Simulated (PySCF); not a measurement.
# From one method to the next for AsN⁺

What do other methods print for AsN⁺?

Method: method and basis as typed in the scripts; program: PySCF 2.14.0.

## 1. Starting geometry

AsN⁺: 2 atoms, charge 1, spin multiplicity 2.

No contacts short enough for the rule that draws bonds.

## 2. The base run

input.py

```python
from pyscf import gto, dft, tdscf

mol = gto.M(
    atom='As 0 0 0; N 0 0 2.219',
    basis='ano-rcc-vdzp',
    charge=1,
    spin=1,
    verbose=4,
)
mf = dft.UKS(mol, xc='m06l')
mf = mf.sfx2c1e()
mf.kernel()
td = tdscf.TDA(mf)
td.nstates = 3
td.kernel()
td.analyze()
mf.dip_moment()
print('orbital energies (hartree):', [e[max(0, n-3):n+3].round(4) for e, n in zip(mf.mo_energy, mol.nelec)])
```

Launch:

```
> OMP_NUM_THREADS=1 python input.py
```

What it wrote:

```text
PySCF version 2.14.0

[INPUT] verbose = 4
[INPUT] num. atoms = 2
[INPUT] num. electrons = 39
[INPUT] charge = 1
[INPUT] spin (= nelec alpha-beta = 2S) = 1
[INPUT] symmetry False subgroup None
[INPUT] Mole.unit = angstrom
[INPUT] Symbol           X                Y                Z      unit          X                Y                Z       unit  Magmom
[INPUT]  1 As     0.000000000000   0.000000000000   0.000000000000 AA    0.000000000000   0.000000000000   0.000000000000 Bohr   0.0
[INPUT]  2 N      0.000000000000   0.000000000000   2.219000000000 AA    0.000000000000   0.000000000000   4.193302270410 Bohr   0.0

nuclear repulsion = 55.0878484553943
number of shells = 6
number of NR pGTOs = 187
number of NR cGTOs = 41
basis = ano-rcc-vdzp
ecp = {}

******** <class 'pyscf.x2c.sfx2c1e.sfX2C1eUKS'> ********
method = sfX2C1eUKS
initial guess = minao
damping factor = 0
level_shift factor = 0
DIIS = <class 'pyscf.scf.diis.CDIIS'>
diis_start_cycle = 1
diis_space = 8
diis_damp = 0
SCF conv_tol = 1e-09
SCF conv_tol_grad = None
SCF max_cycles = 50
direct_scf = True
direct_scf_tol = 1e-13
number electrons alpha = 20  beta = 19
XC library pyscf.dft.libxc version 7.0.0
    S. Lehtola, C. Steigemann, M. J.T. Oliveira, and M. A.L. Marques.,  SoftwareX 7, 1–5 (2018)
XC functionals = m06l
    Y. Zhao and D. G. Truhlar.,  J. Chem. Phys. 125, 194101 (2006)
    Y. Zhao and D. G. Truhlar.,  J. Chem. Phys. 125, 194101 (2006)
    Y. Zhao and D. G. Truhlar.,  Theor. Chem. Acc. 120, 215 (2008)
radial grids:
    Treutler-Ahlrichs [JCP 102, 346 (1995); DOI:10.1063/1.469408] (M4) radial grids

becke partition: Becke, JCP 88, 2547 (1988); DOI:10.1063/1.454033
pruning grids: <function nwchem_prune>
grids dens level: 3
symmetrized grids: False
atomic radii adjust function: <function treutler_atomic_radii_adjust>
small_rho_cutoff = 0

******** <class 'pyscf.x2c.sfx2c1e.SpinFreeX2CHelper'> ********
approx = 1e
xuncontract = 1
Set gradient conv threshold to 3.16228e-05
tot grids = 34328
init E= -2315.13823334518
[... the frontier-level lines of each cycle are left out ...]

cycle= 1 E= -2314.88881331058  delta_E= 0.249  |g|= 0.293  |ddm|= 1.62
cycle= 2 E= -2312.46180565008  delta_E= 2.43  |g|=  1.3  |ddm|= 2.43
cycle= 3 E= -2314.74009575331  delta_E= -2.28  |g|= 0.601  |ddm|= 2.57
cycle= 4 E= -2314.79632377767  delta_E= -0.0562  |g|= 0.523  |ddm|= 0.0869
cycle= 5 E= -2314.75571035037  delta_E= 0.0406  |g|= 0.567  |ddm|= 0.248
cycle= 6 E= -2314.7240783282  delta_E= 0.0316  |g|= 0.604  |ddm|= 0.0947
cycle= 7 E= -2314.74282596507  delta_E= -0.0187  |g|= 0.583  |ddm|= 0.0464
cycle= 8 E= -2314.7312307591  delta_E= 0.0116  |g|= 0.596  |ddm|= 0.02
cycle= 9 E= -2314.73961110323  delta_E= -0.00838  |g|= 0.587  |ddm|= 0.0269
cycle= 10 E= -2314.77459826604  delta_E= -0.035  |g|= 0.545  |ddm|= 0.0639
[... 29 lines of further cycles left out ...]
cycle= 40 E= -2314.98221105775  delta_E= -1.64e-07  |g|= 7.52e-05  |ddm|= 0.019
cycle= 41 E= -2314.98221078725  delta_E= 2.71e-07  |g|= 0.000634  |ddm|= 0.0933
cycle= 42 E= -2314.982210914  delta_E= -1.27e-07  |g|= 0.000526  |ddm|= 0.0285
cycle= 43 E= -2314.98221104569  delta_E= -1.32e-07  |g|= 0.000447  |ddm|= 0.00832
cycle= 44 E= -2314.98221107379  delta_E= -2.81e-08  |g|= 0.000449  |ddm|= 0.0174
cycle= 45 E= -2314.9822113163  delta_E= -2.43e-07  |g|= 0.000181  |ddm|= 0.00204
cycle= 46 E= -2314.9822113353  delta_E= -1.9e-08  |g|= 0.000186  |ddm|= 0.0219
cycle= 47 E= -2314.98221137856  delta_E= -4.33e-08  |g|= 7.76e-05  |ddm|= 0.00862
cycle= 48 E= -2314.98221138641  delta_E= -7.84e-09  |g|= 2.49e-05  |ddm|= 0.000266
cycle= 49 E= -2314.98221138727  delta_E= -8.6e-10  |g|= 1.2e-07  |ddm|= 0.00137
Extra cycle  E= -2314.98221138727  delta_E= 4.55e-13  |g|= 3.12e-07  |ddm|= 1.86e-06
converged SCF energy = -2314.98221138727  <S^2> = 1.5645105  2S+1 = 2.6940754

******** <class 'pyscf.tdscf.uks.TDA'> for <class 'pyscf.x2c.sfx2c1e.sfX2C1eUKS'> ********
nstates = 3
deg_eia_thresh = 1.000e-03
wfnsym = None
conv_tol = 1e-05
eigh lindep = 1e-12
eigh level_shift = 0
eigh max_cycle = 100

Excitation energies (eV)
[0.35482    0.82850961 2.35446309]

** Excitation energies and oscillator strengths **
Excited State   1:      0.35482 eV   3494.28 nm  f=0.0000
      19b ->   20b      0.99755
Excited State   2:      0.82851 eV   1496.47 nm  f=0.0002
      18b ->   20b      0.99535
Excited State   3:      2.35446 eV    526.59 nm  f=0.0000
      20a ->   21a      0.99594

** Transition electric dipole moments (AU) **
state          X           Y           Z        Dip. S.      Osc.
  1         0.0000     -0.0000     -0.0000      0.0000      0.0000
  2        -0.0651     -0.0652      0.0000      0.0085      0.0002
  3         0.0000     -0.0000      0.0000      0.0000      0.0000

** Transition velocity dipole moments (imaginary part, AU) **
state          X           Y           Z        Dip. S.      Osc.
  1        -0.0000      0.0000     -0.0000      0.0000      0.0000
  2        -0.0009     -0.0009      0.0000      0.0000      0.0000
  3        -0.0000      0.0000     -0.0000      0.0000      0.0000

** Transition magnetic dipole moments (imaginary part, AU) **
state          X           Y           Z
  1        -0.0000     -0.0000     -1.0066
  2         0.2670     -0.2665     -0.0000
  3        -0.0000     -0.0000      0.0435
Dipole moment(X, Y, Z, Debye):  0.00000,  0.00000,  0.38269
orbital energies (hartree): [array([-0.5586, -0.5556, -0.5473, -0.4593, -0.4249, -0.348 ]), array([-0.8124, -0.5241, -0.5094, -0.4858, -0.3666, -0.3623])]
```

Run time: 33 s. Hardware: 1 thread of Arm Neoverse V1, shared host; peak memory 0.25 GiB.

In short: E(SCF) = -2314.982211 Eh, ⟨S²⟩ = 1.565, excitations 0.35, 0.83, 2.35 eV.

⟨S²⟩ = 1.56 against 0.75 for a pure state: the determinant is spin-contaminated. The bond length is a typed value, not an optimised one. The dipole of an ion depends on the origin.

## 3. R2scan

Edit 1 changes functional: m06l → r2scan.

Changes to input.py since step 2:

```diff
@@ -9,3 +9,3 @@
 )
-mf = dft.UKS(mol, xc='m06l')
+mf = dft.UKS(mol, xc='r2scan')
 mf = mf.sfx2c1e()
```

Launch:

```
> OMP_NUM_THREADS=1 python input.py
```

What it wrote:

```text
PySCF version 2.14.0

[INPUT] verbose = 4
[INPUT] num. atoms = 2
[INPUT] num. electrons = 39
[INPUT] charge = 1
[INPUT] spin (= nelec alpha-beta = 2S) = 1
[INPUT] symmetry False subgroup None
[INPUT] Mole.unit = angstrom
[INPUT] Symbol           X                Y                Z      unit          X                Y                Z       unit  Magmom
[INPUT]  1 As     0.000000000000   0.000000000000   0.000000000000 AA    0.000000000000   0.000000000000   0.000000000000 Bohr   0.0
[INPUT]  2 N      0.000000000000   0.000000000000   2.219000000000 AA    0.000000000000   0.000000000000   4.193302270410 Bohr   0.0

nuclear repulsion = 55.0878484553943
number of shells = 6
number of NR pGTOs = 187
number of NR cGTOs = 41
basis = ano-rcc-vdzp
ecp = {}

******** <class 'pyscf.x2c.sfx2c1e.sfX2C1eUKS'> ********
method = sfX2C1eUKS
initial guess = minao
damping factor = 0
level_shift factor = 0
DIIS = <class 'pyscf.scf.diis.CDIIS'>
diis_start_cycle = 1
diis_space = 8
diis_damp = 0
SCF conv_tol = 1e-09
SCF conv_tol_grad = None
SCF max_cycles = 50
direct_scf = True
direct_scf_tol = 1e-13
number electrons alpha = 20  beta = 19
XC library pyscf.dft.libxc version 7.0.0
    S. Lehtola, C. Steigemann, M. J.T. Oliveira, and M. A.L. Marques.,  SoftwareX 7, 1–5 (2018)
XC functionals = r2scan
    J. W. Furness, A. D. Kaplan, J. Ning, J. P. Perdew, and J. Sun.,  J. Phys. Chem. Lett. 11, 8208-8215 (2020)
    J. W. Furness, A. D. Kaplan, J. Ning, J. P. Perdew, and J. Sun.,  J. Phys. Chem. Lett. 11, 9248-9248 (2020)
    J. W. Furness, A. D. Kaplan, J. Ning, J. P. Perdew, and J. Sun.,  J. Phys. Chem. Lett. 11, 8208-8215 (2020)
    J. W. Furness, A. D. Kaplan, J. Ning, J. P. Perdew, and J. Sun.,  J. Phys. Chem. Lett. 11, 9248-9248 (2020)
radial grids:
    Treutler-Ahlrichs [JCP 102, 346 (1995); DOI:10.1063/1.469408] (M4) radial grids

becke partition: Becke, JCP 88, 2547 (1988); DOI:10.1063/1.454033
pruning grids: <function nwchem_prune>
grids dens level: 3
symmetrized grids: False
atomic radii adjust function: <function treutler_atomic_radii_adjust>
small_rho_cutoff = 0

******** <class 'pyscf.x2c.sfx2c1e.SpinFreeX2CHelper'> ********
approx = 1e
xuncontract = 1
Set gradient conv threshold to 3.16228e-05
tot grids = 34328
init E= -2315.16566183588
[... the frontier-level lines of each cycle are left out ...]

cycle= 1 E= -2314.94426189921  delta_E= 0.221  |g|= 0.227  |ddm|= 1.62
cycle= 2 E= -2314.93440276979  delta_E= 0.00986  |g|= 0.281  |ddm|= 0.564
cycle= 3 E= -2314.50597707514  delta_E= 0.428  |g|= 0.824  |ddm|= 1.22
cycle= 4 E= -2314.96767945435  delta_E= -0.462  |g|= 0.171  |ddm|= 1.11
cycle= 5 E= -2314.98248685437  delta_E= -0.0148  |g|= 0.108  |ddm|= 0.204
cycle= 6 E= -2314.99659810626  delta_E= -0.0141  |g|= 0.0711  |ddm|= 0.342
cycle= 7 E= -2314.9887456684  delta_E= 0.00785  |g|= 0.103  |ddm|= 0.14
cycle= 8 E= -2315.00457953296  delta_E= -0.0158  |g|= 0.0411  |ddm|= 0.345
cycle= 9 E= -2315.00674856845  delta_E= -0.00217  |g|= 0.0361  |ddm|= 0.0876
cycle= 10 E= -2315.01012396207  delta_E= -0.00338  |g|= 0.00642  |ddm|= 0.219
cycle= 11 E= -2315.010239943  delta_E= -0.000116  |g|= 0.0086  |ddm|= 0.0558
cycle= 12 E= -2315.01029075682  delta_E= -5.08e-05  |g|= 0.00262  |ddm|= 0.0228
cycle= 13 E= -2315.01031808942  delta_E= -2.73e-05  |g|= 0.00149  |ddm|= 0.0197
cycle= 14 E= -2315.01032327637  delta_E= -5.19e-06  |g|= 0.000169  |ddm|= 0.00975
cycle= 15 E= -2315.01032335891  delta_E= -8.25e-08  |g|= 7.26e-05  |ddm|= 0.00123
cycle= 16 E= -2315.01032336396  delta_E= -5.05e-09  |g|= 1.21e-05  |ddm|= 0.000255
cycle= 17 E= -2315.01032336422  delta_E= -2.58e-10  |g|= 2.92e-06  |ddm|= 6.77e-05
Extra cycle  E= -2315.01032336422  delta_E= -2.27e-12  |g|= 6.26e-06  |ddm|= 2.54e-05
converged SCF energy = -2315.01032336422  <S^2> = 1.6382628  2S+1 = 2.7482815

******** <class 'pyscf.tdscf.uks.TDA'> for <class 'pyscf.x2c.sfx2c1e.sfX2C1eUKS'> ********
nstates = 3
deg_eia_thresh = 1.000e-03
wfnsym = None
conv_tol = 1e-05
eigh lindep = 1e-12
eigh level_shift = 0
eigh max_cycle = 100

Excitation energies (eV)
[0.45479857 0.72114559 2.29116728]

** Excitation energies and oscillator strengths **
Excited State   1:      0.45480 eV   2726.13 nm  f=0.0000
      19b ->   20b     -0.99523
Excited State   2:      0.72115 eV   1719.27 nm  f=0.0001
      19a ->   21a     -0.15836
      18b ->   20b     -0.98601
Excited State   3:      2.29117 eV    541.14 nm  f=0.0007
      19a ->   21a     -0.95969
      18b ->   20b      0.15711
      18b ->   22b      0.20936

** Transition electric dipole moments (AU) **
state          X           Y           Z        Dip. S.      Osc.
  1        -0.0000      0.0000     -0.0000      0.0000      0.0000
  2         0.0694      0.0407     -0.0000      0.0065      0.0001
  3        -0.0975     -0.0572     -0.0000      0.0128      0.0007

** Transition velocity dipole moments (imaginary part, AU) **
state          X           Y           Z        Dip. S.      Osc.
  1        -0.0000      0.0000     -0.0000      0.0000      0.0000
  2         0.0013      0.0008      0.0000      0.0000      0.0001
  3         0.0064      0.0038      0.0000      0.0001      0.0004

** Transition magnetic dipole moments (imaginary part, AU) **
state          X           Y           Z
  1         0.0000      0.0000     -1.0143
  2        -0.1900      0.3241     -0.0000
  3         0.3522     -0.6010     -0.0000
Dipole moment(X, Y, Z, Debye): -0.00000, -0.00000,  0.62472
orbital energies (hartree): [array([-0.5715, -0.5669, -0.5632, -0.4709, -0.4147, -0.35  ]), array([-0.8193, -0.5336, -0.5237, -0.4949, -0.3684, -0.367 ])]
```

Wall time 29 s (1 thread of Arm Neoverse V1, shared host).

This run: E(SCF) = -2315.010323 Eh, ⟨S²⟩ = 1.638, excitations 0.45, 0.72, 2.29 eV.

⟨S²⟩ = 1.64 against 0.75 for a pure state: the determinant is spin-contaminated.

## 4. SCF alone

Edit 2 changes step after the SCF: tda → none.

Changes to input.py since step 2:

```diff
@@ -1,2 +1,2 @@
-from pyscf import gto, dft, tdscf
+from pyscf import gto, dft
 
@@ -12,6 +12,2 @@
 mf.kernel()
-td = tdscf.TDA(mf)
-td.nstates = 3
-td.kernel()
-td.analyze()
 mf.dip_moment()
```

Launch:

```
> OMP_NUM_THREADS=1 python input.py
```

What it wrote:

```text
PySCF version 2.14.0

[INPUT] verbose = 4
[INPUT] num. atoms = 2
[INPUT] num. electrons = 39
[INPUT] charge = 1
[INPUT] spin (= nelec alpha-beta = 2S) = 1
[INPUT] symmetry False subgroup None
[INPUT] Mole.unit = angstrom
[INPUT] Symbol           X                Y                Z      unit          X                Y                Z       unit  Magmom
[INPUT]  1 As     0.000000000000   0.000000000000   0.000000000000 AA    0.000000000000   0.000000000000   0.000000000000 Bohr   0.0
[INPUT]  2 N      0.000000000000   0.000000000000   2.219000000000 AA    0.000000000000   0.000000000000   4.193302270410 Bohr   0.0

nuclear repulsion = 55.0878484553943
number of shells = 6
number of NR pGTOs = 187
number of NR cGTOs = 41
basis = ano-rcc-vdzp
ecp = {}

******** <class 'pyscf.x2c.sfx2c1e.sfX2C1eUKS'> ********
method = sfX2C1eUKS
initial guess = minao
damping factor = 0
level_shift factor = 0
DIIS = <class 'pyscf.scf.diis.CDIIS'>
diis_start_cycle = 1
diis_space = 8
diis_damp = 0
SCF conv_tol = 1e-09
SCF conv_tol_grad = None
SCF max_cycles = 50
direct_scf = True
direct_scf_tol = 1e-13
number electrons alpha = 20  beta = 19
XC library pyscf.dft.libxc version 7.0.0
    S. Lehtola, C. Steigemann, M. J.T. Oliveira, and M. A.L. Marques.,  SoftwareX 7, 1–5 (2018)
XC functionals = m06l
    Y. Zhao and D. G. Truhlar.,  J. Chem. Phys. 125, 194101 (2006)
    Y. Zhao and D. G. Truhlar.,  J. Chem. Phys. 125, 194101 (2006)
    Y. Zhao and D. G. Truhlar.,  Theor. Chem. Acc. 120, 215 (2008)
radial grids:
    Treutler-Ahlrichs [JCP 102, 346 (1995); DOI:10.1063/1.469408] (M4) radial grids

becke partition: Becke, JCP 88, 2547 (1988); DOI:10.1063/1.454033
pruning grids: <function nwchem_prune>
grids dens level: 3
symmetrized grids: False
atomic radii adjust function: <function treutler_atomic_radii_adjust>
small_rho_cutoff = 0

******** <class 'pyscf.x2c.sfx2c1e.SpinFreeX2CHelper'> ********
approx = 1e
xuncontract = 1
Set gradient conv threshold to 3.16228e-05
tot grids = 34328
init E= -2315.13823334518
[... the frontier-level lines of each cycle are left out ...]

cycle= 1 E= -2314.88881331058  delta_E= 0.249  |g|= 0.293  |ddm|= 1.62
cycle= 2 E= -2312.46180565008  delta_E= 2.43  |g|=  1.3  |ddm|= 2.43
cycle= 3 E= -2314.74009575331  delta_E= -2.28  |g|= 0.601  |ddm|= 2.57
cycle= 4 E= -2314.79632377767  delta_E= -0.0562  |g|= 0.523  |ddm|= 0.0869
cycle= 5 E= -2314.75571035037  delta_E= 0.0406  |g|= 0.567  |ddm|= 0.248
cycle= 6 E= -2314.7240783282  delta_E= 0.0316  |g|= 0.604  |ddm|= 0.0947
cycle= 7 E= -2314.74282596507  delta_E= -0.0187  |g|= 0.583  |ddm|= 0.0464
cycle= 8 E= -2314.7312307591  delta_E= 0.0116  |g|= 0.596  |ddm|= 0.02
cycle= 9 E= -2314.73961110323  delta_E= -0.00838  |g|= 0.587  |ddm|= 0.0269
cycle= 10 E= -2314.77459826604  delta_E= -0.035  |g|= 0.545  |ddm|= 0.0639
[... 29 lines of further cycles left out ...]
cycle= 40 E= -2314.98221105775  delta_E= -1.64e-07  |g|= 7.52e-05  |ddm|= 0.019
cycle= 41 E= -2314.98221078725  delta_E= 2.71e-07  |g|= 0.000634  |ddm|= 0.0933
cycle= 42 E= -2314.982210914  delta_E= -1.27e-07  |g|= 0.000526  |ddm|= 0.0285
cycle= 43 E= -2314.98221104569  delta_E= -1.32e-07  |g|= 0.000447  |ddm|= 0.00832
cycle= 44 E= -2314.98221107379  delta_E= -2.81e-08  |g|= 0.000449  |ddm|= 0.0174
cycle= 45 E= -2314.9822113163  delta_E= -2.43e-07  |g|= 0.000181  |ddm|= 0.00204
cycle= 46 E= -2314.9822113353  delta_E= -1.9e-08  |g|= 0.000186  |ddm|= 0.0219
cycle= 47 E= -2314.98221137856  delta_E= -4.33e-08  |g|= 7.76e-05  |ddm|= 0.00862
cycle= 48 E= -2314.98221138641  delta_E= -7.84e-09  |g|= 2.49e-05  |ddm|= 0.000266
cycle= 49 E= -2314.98221138727  delta_E= -8.6e-10  |g|= 1.2e-07  |ddm|= 0.00137
Extra cycle  E= -2314.98221138727  delta_E= 4.55e-13  |g|= 3.12e-07  |ddm|= 1.86e-06
converged SCF energy = -2314.98221138727  <S^2> = 1.5645105  2S+1 = 2.6940754
Dipole moment(X, Y, Z, Debye):  0.00000,  0.00000,  0.38269
orbital energies (hartree): [array([-0.5586, -0.5556, -0.5473, -0.4593, -0.4249, -0.348 ]), array([-0.8124, -0.5241, -0.5094, -0.4858, -0.3666, -0.3623])]
```

It took 17 s on 1 thread of Arm Neoverse V1, shared host.

Result: E(SCF) = -2314.982211 Eh (no change), ⟨S²⟩ = 1.565.

## 5. Side by side

```
      run  E(SCF) (hartree)  from base (eV)  cycles  gap, α spin (eV)              after the SCF
     base      -2314.982211               0      49              2.39  lowest root found 0.35 eV
   r2scan      -2315.010323  not comparable      17              2.51  lowest root found 0.45 eV
SCF alone      -2314.982211          0.0000      49              2.39                        n/a
```

Wall time on 1 thread of Arm Neoverse V1, shared host, start-up included: base 33 s; r2scan 29 s; SCF alone 17 s.

What this shows: Total energies of different functionals can't be compared with each other; differences within one functional can.
